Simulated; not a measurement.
# CaCo2As2 (I4/mmm): equation of state, part 2 of 4

How stiff is CaCo2As2 (I4/mmm)? Energies and pressures are computed at volumes on both sides of the relaxed cell and fitted.

DFT PBE, scalar-relativistic, plane waves, PAW. Earlier steps stand in the parts before. Spin polarisation is switched off on purpose; where the compound carries moments, volume, stiffness and gap are then not the real material's.

## 3. Volume × 1.020

File input.yaml:

```yaml
crystal:
  lattice:
    - [-1.9420024673, 1.9420024673, 5.7030138266]
    - [1.9420024673, -1.9420024673, 5.7030138266]
    - [1.9420024673, 1.9420024673, -5.7030138266]
  atoms:
    - { symbol: Ca, position: [0.0, 0.0, 0.0] }
    - { symbol: Co, position: [0.75, 0.25, 0.5] }
    - { symbol: Co, position: [0.25, 0.75, 0.5] }
    - { symbol: As, position: [0.3639891783, 0.3639891783, 0.0] }
    - { symbol: As, position: [0.6360108217, 0.6360108217, 0.0] }
basis:
  ecutwfc: 420
  ecutrho_ratio: 4
kpoints:
  mp_grid: { grid: [14, 14, 14] }
hamiltonian:
  xc: pbe
scf:
  occupations: { method: gaussian, width: 0.05 }
output:
  forces: true
  stress: true
  eigenvalues: true
relax:
  f_tol: 0.01
  max_steps: 40
  cell: { stress_tol: 0.1, fix: [volume] }
```

Command:

```
> dft run input.yaml --threads 2 --pin off --max-ram 5120MiB --backend cpu --events-out ev --progress --plain --runs-dir out
```

The log of the run:

```text
Warning: RAYON_NUM_THREADS=2 ignored (pool sized by the plan → 2); use --threads N
basis.fft_grid_basis auto: the FFT boxes are laid along the combinations [[1, 0, 1], [0, 1, 1], [0, 0, 1]] of the cell's own vectors, 3.884, 3.884 and 6.330 Å long. The dense box has 27×27×45 points. Along the cell's own vectors, as sized, it would have 45×45×45, 2.78 times as many. Of the 16 symmetry operations that the crystal satisfies within crystal.symmetry.tolerance (time reversal apart; of a slab, those that keep its plane) the dense box along the cell's own vectors carries 16, and the one as laid loses 12 of those. basis.fft_grid_basis: typed keeps the cell's own vectors: state it where this run's energies or levels are differenced outside the engine with another run's, or held beside a run that keeps those vectors.
Engine: dft, aarch64-unknown-linux-gnu
Pseudopotentials: kind: paw
Pseudopotential: Ca, paw, valence charge 10, recommended cutoff 420 eV (normal), Ca.paw
Pseudopotential: Co, paw, valence charge 17, recommended cutoff 420 eV (normal), Co.paw
Pseudopotential: As, paw, valence charge 15, recommended cutoff 420 eV (normal), As.paw
Functional definition: PBE
  parameter kappa = 0.804
  parameter beta = 0.06672455060314922
  exchange = pbe_x(kappa = kappa, mu = beta*pi^2/3)
  correlation = pbe_c(beta = beta)
Crystal: 5 atoms, lattice volume = 86.033 Å³
Basis set: ecut = 420 eV, 1687 PW (Γ), FFT grids on a1+a3, a2+a3, a3, exchange–correlation on 54×54×90 points (8 copies of the dense FFT grid, shifted against one another)
Bands: 45, of which v1, the nominal top of the filled ones, is band 37 counted from 1 (36 counted from 0)
Symmetry: 16 space group operations
Space group: I4/mmm (ITA 139), of the structure as read, at distance tolerance 4.4e-5 Å
k-points: 244 of 2744
Non-local potential: Ca, projectors of the file, l = 0: 3, l = 1: 2, l = 2: 2
Non-local potential: Co, projectors of the file, l = 0: 3, l = 1: 2, l = 2: 3, l = 3: 1
Non-local potential: As, projectors of the file, l = 0: 2, l = 1: 2, l = 2: 3, l = 3: 1
PAW form: soft (Blöchl's): semilocal exchange-correlation on the pseudo side does not see the compensation charge
PAW one-centre angular grid: Ca, 110 points (default); XC on 64 Gauss nodes
PAW one-centre angular grid: Co, 590 points (default); XC on 64 Gauss nodes
PAW one-centre angular grid: As, 590 points (default); XC on 64 Gauss nodes
Initial density: superposition of atomic densities (neutral atoms: chi_scale 0, normalization atom), corrected by the library's trained network
Initial wavefunctions: pseudopotential atomic-orbital guess
Functional: x = pbe(κ = 0.804, μ = 0.2195149727645171), c = pbe(β = 0.06672455060314922)
SCF iter   1: F=—  HF=-21784.347594 eV  |F-HF|=—  |Δ(HF+E_count)|=         —  Δρ=3.46e-3  dr2=6.18e-3  ethr=1.77e-3  ⟨swp⟩=7.6  Hψ=45260  notcnv=0  defer=87
preconditioner: auto → Kerker (q_TF=auto, 2.661 Å⁻¹)  [metal: Δε(μ)=0.002 eV  Ē_g=9.487 eV  σ=0.050 eV  W_gap=0.02  n_scr=32 (ndim 8)  ℏωp=24.0 eV  f_vac=0.000  D(μ)=5.23/eV (n_scr^D=54)]
SCF iter   2: F=—  HF=-21784.347337 eV  |F-HF|=—  |Δ(HF+E_count)|=   2.57e-4  Δρ=2.55e-3  dr2=4.30e-3  ethr=8.35e-6  ⟨swp⟩=2.1  Hψ=16782  notcnv=0  defer=229
SCF iter   3: F=—  HF=-21784.347078 eV  |F-HF|=—  |Δ(HF+E_count)|=   2.59e-4  Δρ=6.97e-4  dr2=4.34e-4  ethr=5.81e-6  ⟨swp⟩=1.0  Hψ=10387  notcnv=0  defer=229
SCF iter   4: F=—  HF=-21784.347042 eV  |F-HF|=—  |Δ(HF+E_count)|=   3.54e-5  Δρ=3.74e-4  dr2=1.13e-4  ethr=5.87e-7  ⟨swp⟩=2.1  Hψ=12243  notcnv=0  defer=229
SCF iter   5: F=—  HF=-21784.347027 eV  |F-HF|=—  |Δ(HF+E_count)|=   1.48e-5  Δρ=1.21e-4  dr2=1.69e-5  ethr=1.53e-7  ⟨swp⟩=2.0  Hψ=12814  notcnv=0  defer=229
SCF iter   6: F=—  HF=-21784.347043 eV  |F-HF|=—  |Δ(HF+E_count)|=   1.50e-5  Δρ=8.43e-5  dr2=5.59e-6  ethr=2.29e-8  ⟨swp⟩=2.2  Hψ=13872  notcnv=0  defer=229
SCF iter   7: F=—  HF=-21784.347042 eV  |F-HF|=—  |Δ(HF+E_count)|=   7.52e-7  Δρ=3.39e-5  dr2=1.40e-6  ethr=7.56e-9  ⟨swp⟩=1.6  Hψ=13612  notcnv=0  defer=229
SCF iter   8: F=—  HF=-21784.347042 eV  |F-HF|=—  |Δ(HF+E_count)|=   1.86e-7  Δρ=1.28e-5  dr2=2.12e-7  ethr=1.90e-9  ⟨swp⟩=2.6  Hψ=16113  notcnv=0  defer=229
SCF iter   9: F=-21784.347042 eV  HF=-21784.347042 eV  |F-HF|=1.65e-9  |Δ(HF+E_count)|=   1.98e-8  Δρ=2.18e-6  dr2=3.66e-9  ethr=1.35e-10  ⟨swp⟩=8.6  Hψ=43567  notcnv=0
SCF 1 converged in 9 iterations: F = -21784.347042 eV  dr2 = 3.66e-9
relax step   1: F+E_penalty+E_count = -21784.34704156 eV  Δ(F+E_penalty+E_count) = +0.000e0 eV  max|allowed force component| = 1.769e-1 eV/Å  Δτ_max = 0.0000 Å  P = -2.049 GPa  Ω = 86.033 Å³  fix = [volume]  reactions: volume -2.049 GPa  (9 SCF iters, dr2 threshold 1.00e-7 eV, accepted)
Basis set: ecut = 420 eV, 1671 PW (Γ), FFT grids on a1+a3, a2+a3, a3, exchange–correlation on 54×54×90 points (8 copies of the dense FFT grid, shifted against one another)
Initial density: handed on by an earlier stage of this run
Initial wavefunctions: those handed on with the density
iter 1 solved again at ethr=1.77e-6 eV; its pass at ethr=3.10e-3 eV (dr2=1.31e-3 eV) is discarded
SCF iter   1: F=—  HF=-21784.349935 eV  |F-HF|=—  |Δ(HF+E_count)|=         —  Δρ=1.15e-3  dr2=1.29e-3  ethr=1.77e-6  ⟨swp⟩=2.0  Hψ=47796  notcnv=0
preconditioner: auto → Kerker (q_TF=auto, 2.661 Å⁻¹)  [metal: Δε(μ)=0.002 eV  Ē_g=9.491 eV  σ=0.050 eV  W_gap=0.02  n_scr=32 (ndim 8)  ℏωp=24.0 eV  f_vac=0.000  D(μ)=5.35/eV (n_scr^D=54)]
SCF iter   2: F=—  HF=-21784.349818 eV  |F-HF|=—  |Δ(HF+E_count)|=   1.17e-4  Δρ=5.02e-4  dr2=3.15e-4  ethr=1.74e-6  ⟨swp⟩=1.0  Hψ=10980  notcnv=0
SCF iter   3: F=—  HF=-21784.349768 eV  |F-HF|=—  |Δ(HF+E_count)|=   4.95e-5  Δρ=1.60e-4  dr2=3.51e-5  ethr=4.25e-7  ⟨swp⟩=2.0  Hψ=13442  notcnv=0
SCF iter   4: F=—  HF=-21784.349761 eV  |F-HF|=—  |Δ(HF+E_count)|=   7.33e-6  Δρ=5.30e-5  dr2=3.73e-6  ethr=4.74e-8  ⟨swp⟩=2.0  Hψ=17390  notcnv=0
SCF iter   5: F=—  HF=-21784.349760 eV  |F-HF|=—  |Δ(HF+E_count)|=   9.15e-7  Δρ=2.22e-5  dr2=5.96e-7  ethr=5.04e-9  ⟨swp⟩=2.0  Hψ=16586  notcnv=0
SCF iter   6: F=-21784.349760 eV  HF=-21784.349760 eV  |F-HF|=9.31e-8  |Δ(HF+E_count)|=   1.73e-7  Δρ=1.45e-5  dr2=1.99e-7  ethr=6.76e-10  ⟨swp⟩=4.3  Hψ=37870  notcnv=0
the search or the solves at the SCF's close seem to have found levels that the self-consistency loop had missed (the run counts 1). By its estimate they hold under 1e-12 electrons; where the run keeps them, the occupations were computed again with them
SCF 2 converged in 6 iterations: F = -21784.349760 eV  dr2 = 1.99e-7
relax step   2: F+E_penalty+E_count = -21784.34975988 eV  Δ(F+E_penalty+E_count) = -2.718e-3 eV  max|allowed force component| = 4.697e-2 eV/Å  Δτ_max = 0.0100 Å  P = -1.657 GPa  Ω = 86.033 Å³  energy of the carried Pulay correction = -4.586e-18 eV  fix = [volume]  reactions: volume -1.657 GPa  (6 SCF iters, dr2 threshold 5.00e-7 eV, accepted)
iter 1 solved again at ethr=1.35e-6 eV; its pass at ethr=3.10e-3 eV (dr2=1.00e-3 eV) is discarded
SCF iter   1: F=—  HF=-21784.350288 eV  |F-HF|=—  |Δ(HF+E_count)|=         —  Δρ=9.56e-4  dr2=9.75e-4  ethr=1.35e-6  ⟨swp⟩=2.0  Hψ=46339  notcnv=0
preconditioner: auto → Kerker (q_TF=auto, 2.661 Å⁻¹)  [metal: Δε(μ)=0.001 eV  Ē_g=9.495 eV  σ=0.050 eV  W_gap=0.02  n_scr=32 (ndim 8)  ℏωp=24.0 eV  f_vac=0.000  D(μ)=5.29/eV (n_scr^D=54)]
SCF iter   2: F=—  HF=-21784.350220 eV  |F-HF|=—  |Δ(HF+E_count)|=   6.85e-5  Δρ=3.67e-4  dr2=2.23e-4  ethr=1.32e-6  ⟨swp⟩=1.0  Hψ=10980  notcnv=0
SCF iter   3: F=—  HF=-21784.350182 eV  |F-HF|=—  |Δ(HF+E_count)|=   3.73e-5  Δρ=1.36e-4  dr2=3.04e-5  ethr=3.02e-7  ⟨swp⟩=1.7  Hψ=11505  notcnv=0
SCF iter   4: F=—  HF=-21784.350190 eV  |F-HF|=—  |Δ(HF+E_count)|=   7.51e-6  Δρ=5.98e-5  dr2=3.39e-6  ethr=4.11e-8  ⟨swp⟩=2.4  Hψ=15543  notcnv=0
SCF iter   5: F=—  HF=-21784.350189 eV  |F-HF|=—  |Δ(HF+E_count)|=   7.25e-7  Δρ=1.47e-5  dr2=2.75e-7  ethr=4.58e-9  ⟨swp⟩=2.0  Hψ=17366  notcnv=0
SCF iter   6: F=-21784.350189 eV  HF=-21784.350189 eV  |F-HF|=5.52e-8  |Δ(HF+E_count)|=   9.53e-8  Δρ=1.08e-5  dr2=1.11e-7  ethr=1.86e-10  ⟨swp⟩=4.7  Hψ=39190  notcnv=0
SCF 3 converged in 6 iterations: F = -21784.350189 eV  dr2 = 1.11e-7
relax step   3: F+E_penalty+E_count = -21784.35018902 eV  Δ(F+E_penalty+E_count) = -4.291e-4 eV  max|allowed force component| = 1.244e-2 eV/Å  Δτ_max = 0.0046 Å  P = -1.451 GPa  Ω = 86.033 Å³  energy of the carried Pulay correction = -2.293e-17 eV  fix = [volume]  reactions: volume -1.451 GPa  (6 SCF iters, dr2 threshold 1.38e-7 eV, accepted)
[... 11 lines left out ...]
relax step   4: F+E_penalty+E_count = -21784.35026107 eV  Δ(F+E_penalty+E_count) = -7.204e-5 eV  max|allowed force component| = 1.100e-2 eV/Å  Δτ_max = 0.0001 Å  P = -1.430 GPa  Ω = 86.033 Å³  energy of the carried Pulay correction = -4.586e-18 eV  fix = [volume]  reactions: volume -1.430 GPa  (7 SCF iters, dr2 threshold 9.68e-9 eV, accepted)
[... 11 lines left out ...]
relax step   5: F+E_penalty+E_count = -21784.35029825 eV  Δ(F+E_penalty+E_count) = -3.719e-5 eV  max|allowed force component| = 6.623e-5 eV/Å  Δτ_max = 0.0008 Å  P = -1.435 GPa  Ω = 86.033 Å³  energy of the carried Pulay correction = -1.376e-17 eV  fix = [volume]  reactions: volume -1.435 GPa  (7 SCF iters, dr2 threshold 7.56e-9 eV, accepted)
Initial wavefunctions: pseudopotential atomic-orbital guess (no wavefunctions were taken with the density)
iter 1 solved again at ethr=5.02e-6 eV; its pass at ethr=3.10e-3 eV (dr2=3.71e-3 eV) is discarded
SCF iter   1: F=—  HF=-21784.350074 eV  |F-HF|=—  |Δ(HF+E_count)|=         —  Δρ=2.01e-4  dr2=8.01e-7  ethr=5.02e-6  ⟨swp⟩=2.1  Hψ=64204  notcnv=0
eigensolver tolerance schedule: the retry pair's looser diagonalisation over-reported the residual by 4638.84 of it (diagonalisation noise at an unbounded share of the residual, at the tolerance the schedule requests for it); recorded, not acted on — ethr = c·dr2/N_el stays at c = 1.0e-1
preconditioner: auto → Kerker (q_TF=auto, 2.661 Å⁻¹)  [metal: Δε(μ)=0.004 eV  Ē_g=9.495 eV  σ=0.050 eV  W_gap=0.04  n_scr=32 (ndim 8)  ℏωp=24.0 eV  f_vac=0.000  D(μ)=5.19/eV (n_scr^D=54)]
SCF iter   2: F=—  HF=-21784.350262 eV  |F-HF|=—  |Δ(HF+E_count)|=   1.89e-4  Δρ=1.02e-4  dr2=2.43e-7  ethr=1.08e-9  ⟨swp⟩=3.0  Hψ=26857  notcnv=0
SCF iter   3: F=—  HF=-21784.350321 eV  |F-HF|=—  |Δ(HF+E_count)|=   5.81e-5  Δρ=1.82e-5  dr2=1.99e-8  ethr=3.29e-10  ⟨swp⟩=2.0  Hψ=14488  notcnv=0
SCF iter   4: F=—  HF=-21784.350322 eV  |F-HF|=—  |Δ(HF+E_count)|=   1.70e-6  Δρ=2.96e-6  dr2=2.80e-9  ethr=2.68e-11  ⟨swp⟩=2.0  Hψ=17648  notcnv=0
SCF iter   5: F=—  HF=-21784.350322 eV  |F-HF|=—  |Δ(HF+E_count)|=  1.86e-10  Δρ=1.38e-6  dr2=6.37e-10  ethr=3.78e-12  ⟨swp⟩=1.1  Hψ=11558  notcnv=0
SCF iter   6: F=-21784.350322 eV  HF=-21784.350322 eV  |F-HF|=1.82e-11  |Δ(HF+E_count)|=  1.20e-10  Δρ=1.59e-7  dr2=5.28e-11  ethr=1.00e-12  ⟨swp⟩=4.1  Hψ=38818  notcnv=0
SCF 6 converged in 6 iterations: F = -21784.350322 eV  dr2 = 5.28e-11
relax step   6: F+E_penalty+E_count = -21784.35032220 eV  Δ(F+E_penalty+E_count) = -2.395e-5 eV  max|allowed force component| = 1.013e-4 eV/Å  Δτ_max = 0.0000 Å  P = -1.433 GPa  Ω = 86.033 Å³  fix = [volume]  reactions: volume -1.433 GPa  stress off target by 1.48e-2 GPa on what of the cell is left free  SCF on the basis re-selected at this cell (its energy is not comparable with the rows above)  (6 SCF iters)
basis re-selected at this cell: Δ(F+E_penalty+E_count) = -2.395e-5 eV, ΔP = +0.001 GPa vs the last step (what re-selecting the basis moved, of the pressure what is left beyond the Pulay correction that the steps carried, after the strain that the cell walked since its last selection, with what the two solves' SCF thresholds leave and, on support functions, any second-order correction that the steps lacked; it is no measure of the basis error at this ecutwfc). This SCF's stress stands 1.48e-2 GPa from its target on what of the cell is left free (relax.cell.stress_tol is 1.00e-1 GPa) and its largest allowed force component is 1.01e-4 eV/Å (relax.f_tol is 1.00e-2 eV/Å): within both
SCF converged after 6 iterations
Free energy (F): -21784.350322 eV
Harris-Foulkes:  -21784.350322 eV  (|F-HF|=1.82e-11)
Internal energy: -21784.343834 eV  (E = F + TS)
E sigma→0 (E₀):  -21784.347078 eV
Entropy (-TS):   -0.006488 eV (-1.298 meV/atom)
Fermi energy:    12.983053 eV
--- Per-component energies (eV) ---
  E_band       = -1166.337930
  E_kinetic    = 1396.727933
  E_local      = -12528.560763  (includes V_loc(G=0)·N_el)
  E_nonlocal   = -359.064961
  E_hartree    = 5828.968962
  E_xc         = -614.929962
  E_vxc        = -742.000946  (∫ρ·V_xc dr)
  E_paw        = -7566.739558  (= ΣΔE_a)
  E_vpaw       = -591.377577  (= ΣTr[D̂ρ^β])
  E_aug_tail   = 0.000169  (compensation charges beyond the density's cutoff)
  E_ewald      = -7940.745655
  E_smearing   = -0.006488  (= −TS)
  E_closure    = -0.000000  (closes the sum)
  Σ components = -21784.350322   (vs F -21784.350322, Δ=0.00e0)
--- Forces (eV/Å), atoms counted from 1 ---
  atom   1  Ca     0.00000000     0.00000000     0.00000000
  atom   2  Co     0.00000000     0.00000000     0.00000000
  atom   3  Co     0.00000000     0.00000000     0.00000000
  atom   4  As    -0.00000000     0.00000000    -0.00010127
  atom   5  As    -0.00000000    -0.00000000     0.00010127
  max |Σ_I F_I| component: 1.63e-19 eV/Å
--- Stress (GPa, compression-positive) ---
       -1.440832       0.000000       0.000000
        0.000000      -1.440832       0.000000
        0.000000      -0.000000      -1.418693
  P = ⅓ Tr σ = -1.4335 GPa (-14.335 kbar)
--- Band table (eV; the first three rows and the last of 244) ---
  k-point 0: bands = ["-81.9171", "-81.9060", "-45.3016", "-45.3016", "-45.2416", "-45.2416", "-45.1570", "-45.1440", "-28.4210", "-22.8231", "-22.8231", "-22.8212", "-22.8212", "-22.8186", "-22.8091", "-22.8062", "-22.8044", "-22.7948", "-22.7931", "-9.4281", "-9.4281", "-9.4263", "-0.0981", "1.9651", "6.8601", "9.0407", "9.2083", "9.2083", "10.1192", "10.1235", "10.1235", "11.5521", "11.6169", "12.1715", "12.3233", "12.3233", "12.7834", "13.7144", "14.7197", "14.7197", "15.3522", "16.2623", "16.7472", "17.0273", "17.1792"]
  k-point 1: bands = ["-81.9169", "-81.9063", "-45.3020", "-45.2984", "-45.2449", "-45.2413", "-45.1567", "-45.1443", "-28.4204", "-22.8233", "-22.8231", "-22.8214", "-22.8212", "-22.8185", "-22.8090", "-22.8060", "-22.8043", "-22.7948", "-22.7932", "-9.4337", "-9.4323", "-9.4247", "-0.0248", "1.9708", "6.9444", "9.0517", "9.0723", "9.2114", "9.8989", "10.1263", "10.1666", "11.5593", "11.6129", "12.1199", "12.1958", "12.2296", "12.8825", "13.4473", "14.1943", "15.0793", "15.8057", "16.0654", "16.9118", "16.9916", "17.1919"]
  k-point 2: bands = ["-81.9161", "-81.9071", "-45.3030", "-45.2893", "-45.2543", "-45.2405", "-45.1558", "-45.1452", "-28.4188", "-22.8237", "-22.8232", "-22.8217", "-22.8211", "-22.8184", "-22.8088", "-22.8055", "-22.8041", "-22.7948", "-22.7934", "-9.4486", "-9.4440", "-9.4204", "0.1843", "1.9888", "7.1704", "8.6842", "9.1641", "9.2180", "9.3520", "10.1285", "10.2764", "11.5540", "11.5892", "11.9865", "11.9867", "11.9977", "13.0030", "13.0490", "13.6291", "15.7031", "15.7062", "16.0521", "16.8668", "17.0572", "17.2990"]
  k-point 243: bands = ["-81.9171", "-81.9061", "-45.3016", "-45.3016", "-45.2416", "-45.2416", "-45.1570", "-45.1440", "-28.4210", "-22.8241", "-22.8241", "-22.8202", "-22.8202", "-22.8190", "-22.8087", "-22.8065", "-22.8042", "-22.7945", "-22.7934", "-9.4301", "-9.4281", "-9.4281", "0.4424", "1.0823", "7.7500", "9.0183", "9.2459", "9.2459", "10.0060", "10.0060", "10.1230", "11.3576", "12.1745", "12.2088", "12.3939", "12.3939", "12.7834", "12.9485", "14.2551", "15.0172", "15.0172", "15.7369", "16.7176", "17.7378", "17.7631"]
--- Relaxed structure (5 steps of the walk, 5 accepted, 1 SCFs on fresh bases) ---
  F+E_penalty+E_count = -21784.35032220 eV   max|allowed force component| = 1.013e-4 eV/Å   (the final SCF, on the basis selected at the relaxed cell)
  cell:  # Å, volume = 86.0328 Å³
    - [-1.9337531148651645, 1.9337531148651645, 5.751775501138627]
    - [1.9337531148651645, -1.9337531148651645, 5.751775501138627]
    - [1.9337531148651645, 1.9337531148651645, -5.751775501138627]
  atoms:
    - { symbol: Ca, position: [4.5626493168025714e-20, 4.5626493168025714e-20, -1.162176254449701e-36] }
    - { symbol: Co, position: [0.75, 0.24999999999999997, 0.5] }
    - { symbol: Co, position: [0.24999999999999997, 0.75, 0.5] }
    - { symbol: As, position: [0.36278471500358567, 0.36278471500358567, 2.7544707029009605e-36] }
    - { symbol: As, position: [0.6372152849964142, 0.6372152849964142, 5.710800157328051e-37] }
```

It took 5.5 min on 2 threads of Arm Neoverse N1, shared host; peak memory 0.89 GiB.

Step by step:

| step | energy from step 1 (meV/atom) | largest force component (eV/Å) | pressure (GPa) | volume (Å³/atom) |
| --- | --- | --- | --- | --- |
| 1 | 0.0 | 0.177 | -2.05 | 17.207 |
| 2 | -0.5 | 0.047 | -1.66 | 17.207 |
| 3 | -0.6 | 0.012 | -1.45 | 17.207 |
| 4 | -0.6 | 0.011 | -1.43 | 17.207 |
| 5 | -0.7 | 0.000 | -1.43 | 17.207 |
| 6 | -0.7 | 0.000 | -1.43 | 17.207 |

Step 1 is the start. Step 6 repeats the geometry before it on a plane-wave basis chosen anew for the final cell, which leaves the energy as it was. The run keeps the 16 symmetry operations that it found, so it can't reach a distortion that breaks them.

Read off: volume 17.207 Å³/atom, pressure -1.43 GPa, no gap.

(Part 2 of 4 ends here.)
